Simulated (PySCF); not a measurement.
# HBr (hydrogen bromide) at wB97X-V/SBKJC (core potential)

What is the vertical singlet–triplet gap of HBr (hydrogen bromide) at wB97X-V/SBKJC (core potential)? Input form: a Python script.

Program for the calculation: PySCF 2.14.0.

12 further runs of the same task are left out: 3 that didn't finish, 9 set aside as unsound or not needed.

**Measured values to compare with.**

NIST CCCBDB quotes, for the gas: dipole moment 0.83 D.

The results are compared with them further down.

## (1) The structure to begin with

HBr: 2 atoms, total charge 0, spin state singlet. As SMILES, `Br`. The coordinates come from a PBE0-D4/def2-TZVP relaxation.

Bond lengths: Br1–H2 1.420 Å.

## (2) A single-point energy at wB97X-V/SBKJC (core potential)

The input, input.py:

```python
# Br
from pyscf import gto, dft

molecule = gto.Mole()
molecule.atom = '''
Br    -0.603220     0.217960    -0.305050
H      0.603220    -0.217960     0.305050
'''
molecule.ecp = {'Br': 'sbkjc'}
molecule.basis = 'sbkjc'
molecule.verbose = 3
molecule.max_memory = 1860
molecule.spin = 0
molecule.build()

calc0 = dft.RKS(molecule)
calc0.xc = 'wb97x-v'
calc0.grids.level = 5
calc0.conv_tol = 1e-10
calc0.nlcgrids.level = 1
calc0.kernel()
if not calc0.converged:
    calc0 = calc0.newton().run(calc0.mo_coeff, calc0.mo_occ)

energy = calc0.e_tot
print('E = %.10f Eh' % energy)
```

Launch:

```sh
$ OMP_NUM_THREADS=1 python input.py
```

The log of the run:

```text
converged SCF energy = -13.9489363585183
E = -13.9489363585 Eh
```

Wall time 4.2 s (1 thread of Arm Neoverse V1, shared host); peak memory 0.14 GiB.

## (3) The triplet

The input, run.py:

```python
from pyscf import gto, dft

mol = gto.M(
    atom=[
    ('Br', (-0.603220, 0.217960, -0.305050)),
    ('H', (0.603220, -0.217960, 0.305050)),
],
    max_memory=1860,
    spin=2,
    ecp={'Br': 'sbkjc'},
    basis='sbkjc',
    verbose=3,
)

mf = dft.UKS(mol, xc='wb97x-v')
mf.nlcgrids.level = 1
mf.grids.level = 5
mf.conv_tol = 1e-10
mf.kernel()
if not mf.converged:
    mf = mf.newton().run(mf.mo_coeff, mf.mo_occ)

energy = mf.e_tot
print('Final energy', energy)
```

Launch:

```sh
$ OMP_NUM_THREADS=1 python run.py
```

The log of the run:

```text
WARN: HOMO 0.141185430458745 >= LUMO -0.248693577679011

WARN: HOMO -0.146594558856398 >= LUMO -0.221343668772153

WARN: HOMO -0.134991758088162 >= LUMO -0.166367691970983

WARN: HOMO -0.13962719282956 >= LUMO -0.165490795530927

WARN: HOMO -0.139758915013697 >= LUMO -0.165411436940299

WARN: HOMO -0.139770967910186 >= LUMO -0.165346504198881

WARN: HOMO -0.139753470069972 >= LUMO -0.165344065326516

WARN: HOMO -0.139755389007164 >= LUMO -0.1653419577919

WARN: HOMO -0.139755488735817 >= LUMO -0.165342281916417

converged SCF energy = -13.6808432463905  <S^2> = 2.000737  2S+1 = 3.0004913
Final energy -13.680843246390475
```

Wall time 5.4 s (1 thread of Arm Neoverse V1, shared host); peak memory 0.15 GiB.

## (4) What came out

Level: wB97X-V/SBKJC (core potential).

```
                                        quantity         value
                           singlet: total energy  -13.94894 Eh
                          singlet: dipole moment        1.54 D
                            singlet: HOMO energy     -11.14 eV
                            singlet: LUMO energy       2.88 eV
                          singlet: HOMO–LUMO gap      14.02 eV
                           triplet: total energy  -13.68084 Eh
                          triplet: dipole moment        0.81 D
     triplet: HOMO energy (highest over α and β)      -3.80 eV
                                   triplet: ⟨S²⟩         2.001
vertical energy of the triplet above the singlet      7.295 eV
```

In words: At this shape the triplet lies 7.30 eV (704 kJ/mol) above the singlet. At wB97X-V/SBKJC: Experiment gives 0.83 D for the dipole moment (NIST CCCBDB), so the computed value is 0.71 D (85 %) too high.
